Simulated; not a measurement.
# NaGe+ (triplet): one geometry, many settings at distance Ge1–Na2 = 7.110 Å, part 2 of 2

Gaussian basis; the settings change from run to run. Earlier steps stand in the parts before.

### 9 CCSDT(Q) on UHF/def2-SVPD

Input file in.yaml:

```yaml
crystal:
  periodic: [false, false, false]
  atoms:
    - {symbol: Ge, position_ang: [0.000000, 0.000000, 0.000000]}
    - {symbol: Na, position_ang: [0.000000, 0.000000, 7.110000]}
basis:
  gaussian: {orbitals: def2-SVPD}
total_charge: 1
magnetization: {spin_polarized: true, initial_magnetization: 2}
hamiltonian: {pseudopotentials: {relativity: scalar}}
correlation: {method: ccsdt_q, electrons: outside_noble_gas}
```

Run with:

```
$ dft run in.yaml --threads 1 --pin off --events-out ev --progress --plain --max-ram 2393MiB
```

The log of the run:

```text
Functional definition: HF
  name "HF"
  cite "Fock, Z. Phys. 61, 126 (1930) doi:10.1007/BF01340294"
  parent pbe
  exchange = exact_x
  correlation = 0
795 factors; integrals over basis functions are off by at most 2.5e-7 eV
mean field evaluation 1: about -61334.1840 eV, gradient 8.2e0 eV
mean field evaluation 2: about -61334.1856 eV, gradient 8.2e0 eV
mean field evaluation 4: about -61334.5387 eV, gradient 7.2e-1 eV
mean field evaluation 8: about -61334.5471 eV, gradient 6.8e-4 eV
mean field evaluation 16: about -61334.5471 eV, gradient 3.2e-2 eV
mean field evaluation 32: about -61334.5462 eV, gradient 2.4e-1 eV
mean field evaluation 64: about -61334.5466 eV, gradient 9.1e-2 eV
mean field evaluation 96: about -61331.4607 eV, gradient 6.6e0 eV
mean field evaluation 128: about -61332.0513 eV, gradient 1.3e-1 eV
mean field evaluation 160: about -61332.0496 eV, gradient 1.5e-3 eV
mean field evaluation 192: about -61334.5471 eV, gradient 2.1e-3 eV
mean field evaluation 224: about -61332.0496 eV, gradient 2.8e-4 eV
mean field evaluation 256: about -61332.0433 eV, gradient 7.1e-4 eV
mean field evaluation 288: about -61332.0433 eV, gradient 1.8e-4 eV
mean field -61334.54712975 eV, -2254.0030329689 hartree, gradient 2.4e-6 eV, S^2 2.010555; 11 other end points of the search recorded, 0 dependent functions left out
determinant -61334.54712975 eV, -2254.0030329689 hartree, with singles and doubles -61336.14140421 eV, -2254.0616214748 hartree
determinant -61334.47439663 eV, -2254.0003600761 hartree, with singles and doubles -61336.07213563 eV, -2254.0590759015 hartree
determinant -61332.04964037 eV, -2253.9112519272 hartree, with singles and doubles -61333.35699997 eV, -2253.9592965065 hartree
determinant -61332.04327880 eV, -2253.9110181439 hartree, with singles and doubles -61333.34964246 eV, -2253.9590261227 hartree
determinant -61334.54712975 eV, -2254.0030329689 hartree, with singles and doubles -61336.13132623 eV, -2254.0612511158 hartree
determinant -61334.47439663 eV, -2254.0003600761 hartree, with singles and doubles -61336.06179443 eV, -2254.0586958693 hartree
19 core orbitals not correlated: weight in the atoms' cores, before any rotation towards them, 1.000 or more for the frozen orbitals, at most 0.000 for the correlated occupied ones
reference -61334.54712975 eV, -2254.0030329689 hartree; 3, 1 occupied and 34, 36 virtual orbitals, 795 factors
second order -1.14661767 eV of doubles, -0.00000000 eV of singles
cycle   1  -1.44914442 eV  change   -3.0e-1 eV  update   5.2e-2
cycle   2  -1.60817592 eV  change   -1.6e-1 eV  update   2.2e-2
cycle   3  -1.62021669 eV  change   -1.2e-2 eV  update   4.6e-3
cycle   4  -1.62028676 eV  change   -7.0e-5 eV  update   9.4e-4
cycle   5  -1.61959286 eV  change    6.9e-4 eV  update   2.6e-4
cycle   6  -1.61958256 eV  change    1.0e-5 eV  update   1.0e-4
cycle   7  -1.61967388 eV  change   -9.1e-5 eV  update   4.3e-5
cycle   8  -1.61970216 eV  change   -2.8e-5 eV  update   1.9e-5
cycle   9  -1.61969309 eV  change    9.1e-6 eV  update   1.0e-5
cycle  10  -1.61968946 eV  change    3.6e-6 eV  update   7.0e-6
cycle  11  -1.61968873 eV  change    7.3e-7 eV  update   7.6e-6
cycle  12  -1.61968925 eV  change   -5.2e-7 eV  update   8.4e-6
cycle  13  -1.61968973 eV  change   -4.8e-7 eV  update   1.0e-5
cycle  14  -1.61968979 eV  change   -6.0e-8 eV  update   5.9e-6
cycle  15  -1.61968977 eV  change    1.7e-8 eV  update   2.4e-6
cycle  16  -1.61968973 eV  change    4.1e-8 eV  update   1.4e-6
cycle  17  -1.61968970 eV  change    2.7e-8 eV  update   1.3e-6
cycle  18  -1.61968972 eV  change   -1.9e-8 eV  update   1.0e-6
cycle  19  -1.61968972 eV  change    6.8e-9 eV  update   1.1e-7
perturbative correction -0.00079284 eV, -0.0000291364 hartree
Total energy: -61336.16761230 eV, -2254.0625846045 hartree
Relativity: scalar
```

Wall time 12 s (1 thread of Arm Neoverse V1, shared host).

From the report: ⟨S²⟩ of the determinant 2.011 (pure triplet: 2.00); correlation -1.6205 eV; T1 0.008; largest double amplitude 0.10.

### 10 CCSDT(Q)/pcseg-2

Input file in.yaml:

```yaml
crystal:
  periodic: [false, false, false]
  atoms:
    - {symbol: Ge, position_ang: [0.000000, 0.000000, 0.000000]}
    - {symbol: Na, position_ang: [0.000000, 0.000000, 7.110000]}
basis:
  gaussian: {orbitals: pcseg-2}
total_charge: 1
magnetization: {spin_polarized: false, initial_magnetization: 2}
hamiltonian: {xc: {name: B3LYP}}
correlation: {method: ccsdt_q, electrons: outside_noble_gas}
output: {forces: true}
```

Launched as before.

The log of the run:

```text
Functional definition: B3LYP
  name "B3LYP"
  cite "Stephens, Devlin, Chabalowski & Frisch, J. Phys. Chem. 98, 11623 (1994) doi:10.1021/j100096a001"
  cite "Becke, Phys. Rev. A 38, 3098 (1988) doi:10.1103/PhysRevA.38.3098"
  cite "Lee, Yang & Parr, Phys. Rev. B 37, 785 (1988) doi:10.1103/PhysRevB.37.785"
  cite "Vosko, Wilk & Nusair, Can. J. Phys. 58, 1200 (1980) doi:10.1139/p80-159"
  parameter a0 = 0.2
  parameter ax = 0.72
  parameter ac = 0.81
  exchange = (1 - a0 - ax)*slater_x + ax*b88_x + a0*exact_x
  correlation = (1 - ac)*vwn_rpa_c + ac*lyp_c
672 factors; integrals over basis functions are off by at most 2.1e-7 eV
mean field evaluation 1: about -60928.5421 eV, gradient 1.2e1 eV
mean field evaluation 2: about -60928.5418 eV, gradient 1.2e1 eV
mean field evaluation 4: about -60929.3110 eV, gradient 2.3e0 eV
mean field evaluation 8: about -60926.4198 eV, gradient 7.4e0 eV
mean field evaluation 16: about -60929.3855 eV, gradient 9.9e-2 eV
mean field evaluation 32: about -60929.3858 eV, gradient 3.7e-5 eV
mean field evaluation 64: about -60929.3846 eV, gradient 1.1e-1 eV
mean field evaluation 96: about -60929.3509 eV, gradient 1.2e-1 eV
mean field evaluation 128: about -60929.3750 eV, gradient 1.6e-1 eV
mean field evaluation 160: about -60929.3388 eV, gradient 9.4e-2 eV
mean field evaluation 192: about -60929.3208 eV, gradient 7.9e-2 eV
mean field -60929.38583326 eV, -2239.1136299512 hartree, gradient 1.4e-6 eV, S^2 2.000000; 12 other end points of the search recorded, 0 dependent functions left out
mean field evaluation 224: about -60871.8729 eV, gradient 1.9e-1 eV
19 core orbitals not correlated: weight in the atoms' cores, before any rotation towards them, 1.000 or more for the frozen orbitals, at most 0.000 for the correlated occupied ones
reference -60871.11688300 eV, -2236.9722855254 hartree; 3, 1 occupied and 40, 42 virtual orbitals, 672 factors
second order -1.41050375 eV of doubles, -0.28019779 eV of singles
cycle   1  -2.05127899 eV  change   -3.6e-1 eV  update   9.6e-2
cycle   2  -2.27226497 eV  change   -2.2e-1 eV  update   4.1e-2
cycle   3  -2.28051876 eV  change   -8.3e-3 eV  update   7.2e-3
cycle   4  -2.28237586 eV  change   -1.9e-3 eV  update   2.4e-3
cycle   5  -2.28139866 eV  change    9.8e-4 eV  update   9.5e-4
cycle   6  -2.28041840 eV  change    9.8e-4 eV  update   3.2e-4
cycle   7  -2.28015254 eV  change    2.7e-4 eV  update   1.2e-4
cycle   8  -2.28023730 eV  change   -8.5e-5 eV  update   4.3e-5
cycle   9  -2.28025694 eV  change   -2.0e-5 eV  update   2.6e-5
cycle  10  -2.28025635 eV  change    5.9e-7 eV  update   1.3e-5
cycle  11  -2.28025687 eV  change   -5.2e-7 eV  update   4.6e-6
cycle  12  -2.28025757 eV  change   -7.0e-7 eV  update   2.3e-6
cycle  13  -2.28025737 eV  change    2.1e-7 eV  update   1.2e-6
cycle  14  -2.28025727 eV  change    9.3e-8 eV  update   5.1e-7
cycle  15  -2.28025729 eV  change   -2.0e-8 eV  update   2.1e-7
cycle  16  -2.28025734 eV  change   -4.3e-8 eV  update   7.1e-8
cycle  17  -2.28025735 eV  change   -1.6e-8 eV  update   3.8e-8
cycle  18  -2.28025735 eV  change  -8.1e-10 eV  update   2.5e-8
perturbative correction -0.00106627 eV, -0.0000391846 hartree
the calculation of the forces begins
mean field evaluation 256: about -60871.1169 eV, gradient 2.5e1 eV
Total energy: -60873.39820662 eV, -2237.0561226221 hartree
Atom 0 at     0.000000     0.000000     0.000000 Å, force     0.000000    -0.000000     0.019077 eV/Å
Atom 1 at     0.000000     0.000000     7.110000 Å, force     0.000000    -0.000000    -0.019077 eV/Å
Dipole moment:     0.000000     0.000000     5.203993 e Å
```

It took 66 s on 1 thread of Arm Neoverse V1, shared host; peak memory 0.61 GiB.

From the report: correlation -2.2813 eV; T1 0.119; largest double amplitude 0.09. The orbitals are Kohn-Sham ones, so correlation energy and T1 don't compare with those on Hartree-Fock orbitals.

### 11 All runs side by side

 † marks a result that the program doubts.

```
                                     level         correlated  functions  energy (eV)   time
                     BCCD(T) on UHF/STO-3G                all         27  -60177.3285  3.2 s
BCCD on ROHF/6-31G (beside a point charge)            valence         42  -60867.8986  2.3 s
                             HF/def2-mTZVP                            50  -60871.6213  1.2 s
                   BCCD(T) on ROHF/pcseg-2  outside noble gas         62  -60873.6704  4.7 s
        CCSD(T)/6-31G* (on PBE orbitals) †            valence         54  -60869.5167   17 s
                                 HF/6-31G*                            54  -60863.5686  1.2 s
                      BCCD on UHF/def2-SVP            valence         47  -60867.7619   14 s
CCSDT(Q) on UHF/def2-SVPD (relativity set)  outside noble gas         56  -61336.1676   12 s
      CCSDT(Q)/pcseg-2 (on B3LYP orbitals)  outside noble gas         62  -60873.3982   66 s
```

### 12 Summary of results

What follows sums up all 2 parts.

| quantity | value |
| --- | --- |
| runs | 9 |
| quickest | HF/6-31G*, 1.2 s |
| slowest | CCSDT(Q)/pcseg-2 (on B3LYP orbitals), 66 s |

In words: Total energies in different bases, with other cores or another treatment of relativity can't be set against each other. CCSDT(Q)/pcseg-2 (on B3LYP orbitals) took 56 times as long as HF/6-31G*; the jobs differ in more than the method.
